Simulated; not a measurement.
# NaAsH (quartet): PBE, r2SCAN, PBE0, B3LYP, BHLYP, CAM-B3LYP over vertical spin and charge gaps and displaced geometries, cc-pVTZ, part 2 of 3

Gaussian basis; cc-pVTZ, all electrons in the functionals. Earlier steps stand in the parts before.

**17. PBE0, charge 0, doublet**

Contents of in.yaml:

```yaml
crystal:
  periodic: [false, false, false]
  atoms:
    - {symbol: As, position_ang: [0.000000, 0.000000, 0.777033]}
    - {symbol: Na, position_ang: [0.000000, 0.000000, -3.091467]}
    - {symbol: H, position_ang: [0.000000, 0.000000, 2.314433]}
basis:
  gaussian: {orbitals: cc-pVTZ}
magnetization: {spin_polarized: true, initial_magnetization: 1}
hamiltonian: {xc: {name: PBE0}}
output: {forces: true, orbitals: {seedname: orbitals}}
```

The run is started by

```
> dft run in.yaml --threads 1 --pin off --events-out ev --progress --plain --max-ram 2393MiB
```

Standard output, cut to the lines that bear on the results:

```text
Functional definition: PBE0
  name "PBE0"
  cite "Adamo & Barone, J. Chem. Phys. 110, 6158 (1999) doi:10.1063/1.478522"
  cite "Perdew, Burke & Ernzerhof, Phys. Rev. Lett. 77, 3865 (1996) doi:10.1103/PhysRevLett.77.3865"
  parent pbe
[...]
751 factors; their error is unknown
[...]
mean field -65263.01972732 eV, -2398.3717381154 hartree, gradient 5.2e-6 eV, S^2 1.527242; 19 other end points of the search recorded, 0 dependent functions left out
[...]
WARN: the results are in doubt because the forces break the atoms' symmetry
Total energy: -65263.01976220 eV, -2398.3717393973 hartree
Atom 0 at     0.000000     0.000000     0.777033 Å, force     0.000000     0.381554    -0.016809 eV/Å
Atom 1 at     0.000000     0.000000    -3.091467 Å, force    -0.000000    -0.108511     0.143938 eV/Å
Atom 2 at     0.000000     0.000000     2.314433 Å, force    -0.000000    -0.273043    -0.127129 eV/Å
Dipole moment:     0.000000     0.158228    -0.550787 e Å
In doubt: the forces break the atoms' symmetry
```

Wall time 34 s (1 thread of Arm Neoverse V2, shared host); peak memory 0.25 GiB.

From the report: ⟨S²⟩ of the determinant 1.527 (pure doublet: 0.75). The determinant is far from a pure spin state, so its energy mixes those of several spin states (harmless only where they are near-degenerate, as at dissociation). The program marks this result as in doubt; its last lines say why.

From charge 0, quartet: -2.9 kJ/mol.

**18. PBE0, charge 0, sextet**

in.yaml: that of step 17 with these lines changed.

```diff
@@ -8,3 +8,3 @@
   gaussian: {orbitals: cc-pVTZ}
-magnetization: {spin_polarized: true, initial_magnetization: 1}
+magnetization: {spin_polarized: true, initial_magnetization: 5}
 hamiltonian: {xc: {name: PBE0}}
```

Same command.

Standard output, cut to the lines that bear on the results:

```text
Functional definition: PBE0
  name "PBE0"
  cite "Adamo & Barone, J. Chem. Phys. 110, 6158 (1999) doi:10.1063/1.478522"
  cite "Perdew, Burke & Ernzerhof, Phys. Rev. Lett. 77, 3865 (1996) doi:10.1103/PhysRevLett.77.3865"
  parent pbe
[...]
751 factors; their error is unknown
[...]
mean field -65256.56189817 eV, -2398.1344172716 hartree, gradient 7.4e-5 eV, S^2 8.751872; 0 other end points of the search recorded, 0 dependent functions left out
[...]
reference -65256.56193883 eV, -2398.1344187657 hartree; 25, 20 occupied and 66, 71 virtual orbitals, 751 factors
Total energy: -65256.56193883 eV, -2398.1344187657 hartree
Atom 0 at     0.000000     0.000000     0.777033 Å, force    -0.000000     0.000000    -6.272169 eV/Å
Atom 1 at     0.000000     0.000000    -3.091467 Å, force     0.000000    -0.000000    -0.136320 eV/Å
Atom 2 at     0.000000     0.000000     2.314433 Å, force     0.000000    -0.000000     6.408488 eV/Å
Dipole moment:     0.000000     0.000000     0.794638 e Å
```

It took 4.2 s on 1 thread of Arm Neoverse V2, shared host.

From the report: ⟨S²⟩ of the determinant 8.752 (pure sextet: 8.75).

From charge 0, quartet: +620.1 kJ/mol.

**19. PBE0, charge 1, triplet**

in.yaml: that of step 18 with these lines changed.

```diff
@@ -8,4 +8,5 @@
   gaussian: {orbitals: cc-pVTZ}
-magnetization: {spin_polarized: true, initial_magnetization: 5}
+total_charge: 1
+magnetization: {spin_polarized: true, initial_magnetization: 2}
 hamiltonian: {xc: {name: PBE0}}
-output: {forces: true, orbitals: {seedname: orbitals}}
+output: {orbitals: {seedname: orbitals}}
```

Launched as before.

Standard output, cut to the lines that bear on the results:

```text
Functional definition: PBE0
  name "PBE0"
  cite "Adamo & Barone, J. Chem. Phys. 110, 6158 (1999) doi:10.1063/1.478522"
  cite "Perdew, Burke & Ernzerhof, Phys. Rev. Lett. 77, 3865 (1996) doi:10.1103/PhysRevLett.77.3865"
  parent pbe
[...]
751 factors; their error is unknown
[...]
mean field -65257.86927411 eV, -2398.1824624510 hartree, gradient 1.2e-5 eV, S^2 2.007183; 0 other end points of the search recorded, 0 dependent functions left out
reference -65257.86930863 eV, -2398.1824637196 hartree; 23, 21 occupied and 68, 70 virtual orbitals, 751 factors
Total energy: -65257.86930863 eV, -2398.1824637196 hartree
```

Run time: 3.7 s. Hardware: 1 thread of Arm Neoverse V2, shared host.

From the report: ⟨S²⟩ of the determinant 2.007 (pure triplet: 2.00).

From charge 0, quartet: +494.0 kJ/mol.

**20. PBE0, charge 1, quintet**

in.yaml: that of step 19 with these lines changed.

```diff
@@ -9,3 +9,3 @@
 total_charge: 1
-magnetization: {spin_polarized: true, initial_magnetization: 2}
+magnetization: {spin_polarized: true, initial_magnetization: 4}
 hamiltonian: {xc: {name: PBE0}}
```

The command is unchanged.

Standard output, cut to the lines that bear on the results:

```text
Functional definition: PBE0
  name "PBE0"
  cite "Adamo & Barone, J. Chem. Phys. 110, 6158 (1999) doi:10.1063/1.478522"
  cite "Perdew, Burke & Ernzerhof, Phys. Rev. Lett. 77, 3865 (1996) doi:10.1103/PhysRevLett.77.3865"
  parent pbe
[...]
751 factors; their error is unknown
[...]
mean field -65252.50690838 eV, -2397.9853991452 hartree, gradient 6.3e-6 eV, S^2 6.002547; 0 other end points of the search recorded, 0 dependent functions left out
reference -65252.50694936 eV, -2397.9854006511 hartree; 24, 20 occupied and 67, 71 virtual orbitals, 751 factors
Total energy: -65252.50694936 eV, -2397.9854006511 hartree
```

It took 3.4 s on 1 thread of Arm Neoverse V2, shared host.

From the report: ⟨S²⟩ of the determinant 6.003 (pure quintet: 6.00).

From charge 0, quartet: +1011.4 kJ/mol.

Orbitals, density, ELF and potential are computed afterwards from the orbital file.

Frontier orbitals at PBE0/cc-pVTZ (alpha spin), with the share of their density that lies nearest to each atom:

```csv
orbital,energy (eV),lies on
HOMO-1,-12.94,As1 86 %; H3 14 %
HOMO,-8.07,Na2 50 %; As1 31 %; H3 19 %
LUMO,-5.41,Na2 60 %; As1 22 %; H3 18 %
```

ELF in a plane through or near 3 of the atoms.

Values, 10 rows by 14 columns:
```
0.00 0.00 0.00 0.01 0.04 0.03 0.00 0.01 0.02 0.00 0.00 0.00 0.00 0.00
0.00 0.00 0.03 0.09 0.45 0.34 0.03 0.11 0.41 0.05 0.00 0.00 0.00 0.00
0.00 0.01 0.02 0.02 0.31 0.65 0.09 0.39 0.72 0.12 0.03 0.01 0.00 0.00
0.00 0.01 0.01 0.17 0.04 0.79 0.28 0.61 0.62 0.34 0.54 0.21 0.00 0.00
0.00 0.01 0.24 0.82 0.27 0.77 0.45 0.21 0.47 0.75 0.98 0.61 0.01 0.00
0.00 0.01 0.38 0.39 0.41 0.76 0.47 0.26 0.70 0.83 0.99 0.67 0.02 0.00
0.00 0.01 0.08 0.62 0.08 0.79 0.39 0.39 0.26 0.56 0.86 0.44 0.01 0.00
0.00 0.01 0.01 0.02 0.11 0.75 0.17 0.57 0.79 0.20 0.16 0.06 0.00 0.00
0.00 0.00 0.03 0.04 0.41 0.56 0.06 0.29 0.64 0.09 0.01 0.00 0.00 0.00
0.00 0.00 0.01 0.06 0.20 0.12 0.01 0.03 0.14 0.02 0.00 0.00 0.00 0.00
```
The map spans 11.4 Å across and 5.2 Å up, centred on the molecule. Atoms in the plane (x, y in Å): As1 (0.8, 0.0), Na2 (-3.1, 0.0), H3 (2.3, 0.0).

On the surface of density 0.002 e/bohr³ the electrostatic potential runs from 4.63 to 9.34 V.

The spin density lies nearest to As1 63 %; H3 24 %; Na2 13 %.

**21. PBE0, displaced geometry v1**

Contents of in.yaml:

```yaml
crystal:
  periodic: [false, false, false]
  atoms:
    - {symbol: As, position_ang: [-0.015433, -0.009008, 0.798673]}
    - {symbol: Na, position_ang: [-0.016266, -0.025151, -3.080980]}
    - {symbol: H, position_ang: [0.031698, 0.034159, 2.282307]}
basis:
  gaussian: {orbitals: cc-pVTZ}
magnetization: {spin_polarized: true, initial_magnetization: 3}
hamiltonian: {xc: {name: PBE0}}
output: {orbitals: {seedname: orbitals}}
```

Launched as before.

Standard output, cut to the lines that bear on the results:

```text
Functional definition: PBE0
  name "PBE0"
  cite "Adamo & Barone, J. Chem. Phys. 110, 6158 (1999) doi:10.1063/1.478522"
  cite "Perdew, Burke & Ernzerhof, Phys. Rev. Lett. 77, 3865 (1996) doi:10.1103/PhysRevLett.77.3865"
  parent pbe
[...]
751 factors; their error is unknown
[...]
mean field -65262.96456697 eV, -2398.3697110100 hartree, gradient 4.8e-5 eV, S^2 3.755701; 0 other end points of the search recorded, 0 dependent functions left out
reference -65262.96460387 eV, -2398.3697123660 hartree; 24, 21 occupied and 67, 70 virtual orbitals, 751 factors
Total energy: -65262.96460387 eV, -2398.3697123660 hartree
```

Wall time 4 s (1 thread of Arm Neoverse V2, shared host).

From the report: ⟨S²⟩ of the determinant 3.756 (pure quartet: 3.75).

From charge 0, quartet: +2.4 kJ/mol.

**22. PBE0, displaced geometry v2**

Contents of in.yaml:

```yaml
crystal:
  periodic: [false, false, false]
  atoms:
    - {symbol: As, position_ang: [0.084376, 0.005225, 0.772031]}
    - {symbol: Na, position_ang: [-0.080498, 0.013599, -3.084875]}
    - {symbol: H, position_ang: [-0.003878, -0.018825, 2.312844]}
basis:
  gaussian: {orbitals: cc-pVTZ}
magnetization: {spin_polarized: true, initial_magnetization: 3}
hamiltonian: {xc: {name: PBE0}}
output: {orbitals: {seedname: orbitals}}
```

The command is unchanged.

Standard output, cut to the lines that bear on the results:

```text
Functional definition: PBE0
  name "PBE0"
  cite "Adamo & Barone, J. Chem. Phys. 110, 6158 (1999) doi:10.1063/1.478522"
  cite "Perdew, Burke & Ernzerhof, Phys. Rev. Lett. 77, 3865 (1996) doi:10.1103/PhysRevLett.77.3865"
  parent pbe
[...]
751 factors; their error is unknown
[...]
mean field -65262.98791194 eV, -2398.3705689218 hartree, gradient 8.7e-6 eV, S^2 3.755709; 0 other end points of the search recorded, 0 dependent functions left out
reference -65262.98794886 eV, -2398.3705702786 hartree; 24, 21 occupied and 67, 70 virtual orbitals, 751 factors
Total energy: -65262.98794886 eV, -2398.3705702786 hartree
```

Wall time 3.9 s (1 thread of Arm Neoverse V2, shared host).

From the report: ⟨S²⟩ of the determinant 3.756 (pure quartet: 3.75).

From charge 0, quartet: +0.1 kJ/mol.

**23. B3LYP, charge 0, quartet**

Contents of in.yaml:

```yaml
crystal:
  periodic: [false, false, false]
  atoms:
    - {symbol: As, position_ang: [0.000000, 0.000000, 0.777033]}
    - {symbol: Na, position_ang: [0.000000, 0.000000, -3.091467]}
    - {symbol: H, position_ang: [0.000000, 0.000000, 2.314433]}
basis:
  gaussian: {orbitals: cc-pVTZ}
magnetization: {spin_polarized: true, initial_magnetization: 3}
hamiltonian: {xc: {name: B3LYP}}
```

The command is unchanged.

Standard output, cut to the lines that bear on the results:

```text
Functional definition: B3LYP
  name "B3LYP"
  cite "Stephens, Devlin, Chabalowski & Frisch, J. Phys. Chem. 98, 11623 (1994) doi:10.1021/j100096a001"
  cite "Becke, Phys. Rev. A 38, 3098 (1988) doi:10.1103/PhysRevA.38.3098"
  cite "Lee, Yang & Parr, Phys. Rev. B 37, 785 (1988) doi:10.1103/PhysRevB.37.785"
  cite "Vosko, Wilk & Nusair, Can. J. Phys. 58, 1200 (1980) doi:10.1139/p80-159"
[...]
732 factors; their error is unknown
[...]
mean field -65274.73399135 eV, -2398.8022293782 hartree, gradient 6.9e-5 eV, S^2 3.753575; 0 other end points of the search recorded, 0 dependent functions left out
reference -65274.73421928 eV, -2398.8022377546 hartree; 24, 21 occupied and 67, 70 virtual orbitals, 732 factors
Total energy: -65274.73421928 eV, -2398.8022377546 hartree
```

It took 4.8 s on 1 thread of Arm Neoverse V2, shared host.

From the report: ⟨S²⟩ of the determinant 3.754 (pure quartet: 3.75).

**24. B3LYP, charge 0, doublet**

in.yaml: that of step 23 with these lines changed.

```diff
@@ -8,3 +8,3 @@
   gaussian: {orbitals: cc-pVTZ}
-magnetization: {spin_polarized: true, initial_magnetization: 3}
+magnetization: {spin_polarized: true, initial_magnetization: 1}
 hamiltonian: {xc: {name: B3LYP}}
```

Launched as before.

Standard output, cut to the lines that bear on the results:

```text
Functional definition: B3LYP
  name "B3LYP"
  cite "Stephens, Devlin, Chabalowski & Frisch, J. Phys. Chem. 98, 11623 (1994) doi:10.1021/j100096a001"
  cite "Becke, Phys. Rev. A 38, 3098 (1988) doi:10.1103/PhysRevA.38.3098"
  cite "Lee, Yang & Parr, Phys. Rev. B 37, 785 (1988) doi:10.1103/PhysRevB.37.785"
  cite "Vosko, Wilk & Nusair, Can. J. Phys. 58, 1200 (1980) doi:10.1139/p80-159"
[...]
732 factors; their error is unknown
[...]
mean field -65274.85154460 eV, -2398.8065493804 hartree, gradient 2.0e-5 eV, S^2 1.465688; 19 other end points of the search recorded, 0 dependent functions left out
reference -65274.85177353 eV, -2398.8065577935 hartree; 23, 22 occupied and 68, 69 virtual orbitals, 732 factors
Total energy: -65274.85177353 eV, -2398.8065577935 hartree
```

Wall time 42 s (1 thread of Arm Neoverse V2, shared host); peak memory 0.25 GiB.

From the report: ⟨S²⟩ of the determinant 1.466 (pure doublet: 0.75). The determinant is far from a pure spin state, so its energy mixes those of several spin states (harmless only where they are near-degenerate, as at dissociation).

From charge 0, quartet: -11.3 kJ/mol.

**25. B3LYP, charge 0, sextet**

in.yaml: that of step 24 with these lines changed.

```diff
@@ -8,3 +8,3 @@
   gaussian: {orbitals: cc-pVTZ}
-magnetization: {spin_polarized: true, initial_magnetization: 1}
+magnetization: {spin_polarized: true, initial_magnetization: 5}
 hamiltonian: {xc: {name: B3LYP}}
```

Same command.

Standard output, cut to the lines that bear on the results:

```text
Functional definition: B3LYP
  name "B3LYP"
  cite "Stephens, Devlin, Chabalowski & Frisch, J. Phys. Chem. 98, 11623 (1994) doi:10.1021/j100096a001"
  cite "Becke, Phys. Rev. A 38, 3098 (1988) doi:10.1103/PhysRevA.38.3098"
  cite "Lee, Yang & Parr, Phys. Rev. B 37, 785 (1988) doi:10.1103/PhysRevB.37.785"
  cite "Vosko, Wilk & Nusair, Can. J. Phys. 58, 1200 (1980) doi:10.1139/p80-159"
[...]
732 factors; their error is unknown
[...]
mean field -65268.04661973 eV, -2398.5564730040 hartree, gradient 2.3e-5 eV, S^2 8.751509; 0 other end points of the search recorded, 0 dependent functions left out
reference -65268.04687565 eV, -2398.5564824090 hartree; 25, 20 occupied and 66, 71 virtual orbitals, 732 factors
Total energy: -65268.04687565 eV, -2398.5564824090 hartree
```

Run time: 4.3 s. Hardware: 1 thread of Arm Neoverse V2, shared host.

From the report: ⟨S²⟩ of the determinant 8.752 (pure sextet: 8.75).

From charge 0, quartet: +645.2 kJ/mol.

**26. B3LYP, charge 1, triplet**

in.yaml: that of step 25 with these lines changed.

```diff
@@ -8,3 +8,4 @@
   gaussian: {orbitals: cc-pVTZ}
-magnetization: {spin_polarized: true, initial_magnetization: 5}
+total_charge: 1
+magnetization: {spin_polarized: true, initial_magnetization: 2}
 hamiltonian: {xc: {name: B3LYP}}
```

Launched as before.

Standard output, cut to the lines that bear on the results:

```text
Functional definition: B3LYP
  name "B3LYP"
  cite "Stephens, Devlin, Chabalowski & Frisch, J. Phys. Chem. 98, 11623 (1994) doi:10.1021/j100096a001"
  cite "Becke, Phys. Rev. A 38, 3098 (1988) doi:10.1103/PhysRevA.38.3098"
  cite "Lee, Yang & Parr, Phys. Rev. B 37, 785 (1988) doi:10.1103/PhysRevB.37.785"
  cite "Vosko, Wilk & Nusair, Can. J. Phys. 58, 1200 (1980) doi:10.1139/p80-159"
[...]
732 factors; their error is unknown
[...]
mean field -65269.49930068 eV, -2398.6098580443 hartree, gradient 8.3e-6 eV, S^2 2.004694; 0 other end points of the search recorded, 0 dependent functions left out
reference -65269.49952858 eV, -2398.6098664194 hartree; 23, 21 occupied and 68, 70 virtual orbitals, 732 factors
Total energy: -65269.49952858 eV, -2398.6098664194 hartree
```

Wall time 4.3 s (1 thread of Arm Neoverse V2, shared host).

From the report: ⟨S²⟩ of the determinant 2.005 (pure triplet: 2.00).

From charge 0, quartet: +505.1 kJ/mol.

**27. B3LYP, charge 1, quintet**

in.yaml: that of step 26 with these lines changed.

```diff
@@ -9,3 +9,3 @@
 total_charge: 1
-magnetization: {spin_polarized: true, initial_magnetization: 2}
+magnetization: {spin_polarized: true, initial_magnetization: 4}
 hamiltonian: {xc: {name: B3LYP}}
```

Same command.

Standard output, cut to the lines that bear on the results:

```text
Functional definition: B3LYP
  name "B3LYP"
  cite "Stephens, Devlin, Chabalowski & Frisch, J. Phys. Chem. 98, 11623 (1994) doi:10.1021/j100096a001"
  cite "Becke, Phys. Rev. A 38, 3098 (1988) doi:10.1103/PhysRevA.38.3098"
  cite "Lee, Yang & Parr, Phys. Rev. B 37, 785 (1988) doi:10.1103/PhysRevB.37.785"
  cite "Vosko, Wilk & Nusair, Can. J. Phys. 58, 1200 (1980) doi:10.1139/p80-159"
[...]
732 factors; their error is unknown
[...]
mean field -65263.99469911 eV, -2398.4075676677 hartree, gradient 7.1e-5 eV, S^2 6.001975; 0 other end points of the search recorded, 0 dependent functions left out
reference -65263.99493567 eV, -2398.4075763613 hartree; 24, 20 occupied and 67, 71 virtual orbitals, 732 factors
Total energy: -65263.99493567 eV, -2398.4075763613 hartree
```

It took 4.4 s on 1 thread of Arm Neoverse V2, shared host.

From the report: ⟨S²⟩ of the determinant 6.002 (pure quintet: 6.00).

From charge 0, quartet: +1036.2 kJ/mol.

**28. B3LYP, displaced geometry v1**

Contents of in.yaml:

```yaml
crystal:
  periodic: [false, false, false]
  atoms:
    - {symbol: As, position_ang: [-0.015433, -0.009008, 0.798673]}
    - {symbol: Na, position_ang: [-0.016266, -0.025151, -3.080980]}
    - {symbol: H, position_ang: [0.031698, 0.034159, 2.282307]}
basis:
  gaussian: {orbitals: cc-pVTZ}
magnetization: {spin_polarized: true, initial_magnetization: 3}
hamiltonian: {xc: {name: B3LYP}}
```

Same command.

Standard output, cut to the lines that bear on the results:

```text
Functional definition: B3LYP
  name "B3LYP"
  cite "Stephens, Devlin, Chabalowski & Frisch, J. Phys. Chem. 98, 11623 (1994) doi:10.1021/j100096a001"
  cite "Becke, Phys. Rev. A 38, 3098 (1988) doi:10.1103/PhysRevA.38.3098"
  cite "Lee, Yang & Parr, Phys. Rev. B 37, 785 (1988) doi:10.1103/PhysRevB.37.785"
  cite "Vosko, Wilk & Nusair, Can. J. Phys. 58, 1200 (1980) doi:10.1139/p80-159"
[...]
732 factors; their error is unknown
[...]
mean field -65274.70623213 eV, -2398.8012092459 hartree, gradient 3.2e-5 eV, S^2 3.753584; 0 other end points of the search recorded, 0 dependent functions left out
reference -65274.70646012 eV, -2398.8012176242 hartree; 24, 21 occupied and 67, 70 virtual orbitals, 732 factors
Total energy: -65274.70646012 eV, -2398.8012176242 hartree
```

Wall time 4.6 s (1 thread of Arm Neoverse V2, shared host).

From the report: ⟨S²⟩ of the determinant 3.754 (pure quartet: 3.75).

From charge 0, quartet: +2.7 kJ/mol.

**29. B3LYP, displaced geometry v2**

Contents of in.yaml:

```yaml
crystal:
  periodic: [false, false, false]
  atoms:
    - {symbol: As, position_ang: [0.084376, 0.005225, 0.772031]}
    - {symbol: Na, position_ang: [-0.080498, 0.013599, -3.084875]}
    - {symbol: H, position_ang: [-0.003878, -0.018825, 2.312844]}
basis:
  gaussian: {orbitals: cc-pVTZ}
magnetization: {spin_polarized: true, initial_magnetization: 3}
hamiltonian: {xc: {name: B3LYP}}
```

Same command.

Standard output, cut to the lines that bear on the results:

```text
Functional definition: B3LYP
  name "B3LYP"
  cite "Stephens, Devlin, Chabalowski & Frisch, J. Phys. Chem. 98, 11623 (1994) doi:10.1021/j100096a001"
  cite "Becke, Phys. Rev. A 38, 3098 (1988) doi:10.1103/PhysRevA.38.3098"
  cite "Lee, Yang & Parr, Phys. Rev. B 37, 785 (1988) doi:10.1103/PhysRevB.37.785"
  cite "Vosko, Wilk & Nusair, Can. J. Phys. 58, 1200 (1980) doi:10.1139/p80-159"
[...]
732 factors; their error is unknown
[...]
mean field -65274.73289657 eV, -2398.8021891459 hartree, gradient 3.3e-5 eV, S^2 3.753576; 0 other end points of the search recorded, 0 dependent functions left out
reference -65274.73312439 eV, -2398.8021975179 hartree; 24, 21 occupied and 67, 70 virtual orbitals, 732 factors
Total energy: -65274.73312439 eV, -2398.8021975179 hartree
```

Run time: 4.6 s. Hardware: 1 thread of Arm Neoverse V2, shared host.

From the report: ⟨S²⟩ of the determinant 3.754 (pure quartet: 3.75).

From charge 0, quartet: +0.1 kJ/mol.

**30. BHLYP, charge 0, quartet**

Contents of in.yaml:

```yaml
crystal:
  periodic: [false, false, false]
  atoms:
    - {symbol: As, position_ang: [0.000000, 0.000000, 0.777033]}
    - {symbol: Na, position_ang: [0.000000, 0.000000, -3.091467]}
    - {symbol: H, position_ang: [0.000000, 0.000000, 2.314433]}
basis:
  gaussian: {orbitals: cc-pVTZ}
magnetization: {spin_polarized: true, initial_magnetization: 3}
hamiltonian: {xc: {name: BHLYP}}
```

Launched as before.

Standard output, cut to the lines that bear on the results:

```text
Functional definition: BHLYP
  name "BHLYP"
  cite "Becke, J. Chem. Phys. 98, 1372 (1993) doi:10.1063/1.464304"
  cite "Becke, Phys. Rev. A 38, 3098 (1988) doi:10.1103/PhysRevA.38.3098"
  cite "Lee, Yang & Parr, Phys. Rev. B 37, 785 (1988) doi:10.1103/PhysRevB.37.785"
[...]
789 factors; their error is unknown
[...]
mean field -65272.58935556 eV, -2398.7234154666 hartree, gradient 5.4e-5 eV, S^2 3.756055; 0 other end points of the search recorded, 0 dependent functions left out
reference -65272.58950843 eV, -2398.7234210845 hartree; 24, 21 occupied and 67, 70 virtual orbitals, 789 factors
Total energy: -65272.58950843 eV, -2398.7234210845 hartree
```

Run time: 4.5 s. Hardware: 1 thread of Arm Neoverse V2, shared host.

From the report: ⟨S²⟩ of the determinant 3.756 (pure quartet: 3.75).

**31. BHLYP, charge 1, triplet**

in.yaml: that of step 30 with these lines changed.

```diff
@@ -8,3 +8,4 @@
   gaussian: {orbitals: cc-pVTZ}
-magnetization: {spin_polarized: true, initial_magnetization: 3}
+total_charge: 1
+magnetization: {spin_polarized: true, initial_magnetization: 2}
 hamiltonian: {xc: {name: BHLYP}}
```

Same command.

Standard output, cut to the lines that bear on the results:

```text
Functional definition: BHLYP
  name "BHLYP"
  cite "Becke, J. Chem. Phys. 98, 1372 (1993) doi:10.1063/1.464304"
  cite "Becke, Phys. Rev. A 38, 3098 (1988) doi:10.1103/PhysRevA.38.3098"
  cite "Lee, Yang & Parr, Phys. Rev. B 37, 785 (1988) doi:10.1103/PhysRevB.37.785"
[...]
789 factors; their error is unknown
[...]
mean field -65267.51919374 eV, -2398.5370904565 hartree, gradient 8.8e-5 eV, S^2 2.007345; 0 other end points of the search recorded, 0 dependent functions left out
reference -65267.51934243 eV, -2398.5370959208 hartree; 23, 21 occupied and 68, 70 virtual orbitals, 789 factors
Total energy: -65267.51934243 eV, -2398.5370959208 hartree
```

Wall time 4 s (1 thread of Arm Neoverse V2, shared host).

From the report: ⟨S²⟩ of the determinant 2.007 (pure triplet: 2.00).

From charge 0, quartet: +489.2 kJ/mol.

[end of part 2 of 3]
